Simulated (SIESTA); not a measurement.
## MoPd under changes of volume

One of the cells (15.492 Å³/atom); the others are scaled copies at fixed shape and fractional positions:

```
Pd Mo
1.0
     1.38767    0.80117    4.64477
    -1.38767    0.80117    4.64477
     0.00000   -1.60234    4.64477
Pd Mo
1 1
Direct
  0.50000 0.50000 0.50000
  0.00000 0.00000 0.00000
```

The cell comes from a database or a generator and needn't be the stable form of this composition.

* Program: SIESTA 5.4.2
* Functional: PBEsol
* Potentials or basis: PseudoDojo 0.4 standard (PBEsol files)
* Basis: DZP (energy shift 0.003 Ry; two zetas on semicore shells)
* Grid cutoff: 800 Ry
* Energy shift: 0.003 Ry
* k mesh: 11 × 11 × 11
* Occupations: fermi-dirac, width 0.05 eV
* Spin: no spin polarisation

```tsv
volume (Å³/atom)	energy over the lowest point (meV/atom)	pressure (GPa)
14.562	7.24	6.7
14.872	0.00	1.0
15.182	3.11	-4.1
15.492	15.56	-8.6
15.801	?	?
16.111	63.39	-15.8
16.421	97.12	-18.9
```

What does the run at 15.801 Å³/atom give?

Energy over the lowest point 35.97 meV/atom; pressure -12.3 GPa.

Worked out: A Birch-Murnaghan fit of order 3 (a polynomial in V^(-2/3)) to the other rows has its minimum at 14.93 Å³/atom with B0 = V·E''(V) = 254 GPa and B' = 5.2 at fixed shape and positions, which overstates the stiffness. It gives 35.89 meV/atom at 15.801 Å³/atom, against the run's 35.97, and -dE/dV = -12.5 GPa, against -12.3.

Energies are extrapolated to zero smearing.

Caveats: the basis of atomic orbitals isn't converged, which shifts pressures, moduli and gaps.

Run times: 7 timed runs behind this (PBEsol single point; inputs of 2 atoms) needed 4.4 to 6.1 min of wall time each (median 5.3 min), on one thread of Intel Xeon 6975P-C (Granite Rapids). Launch command of the longest: `siesta MoPd.fdf > MoPd.out 2>&1`. The hosts were shared with other jobs.
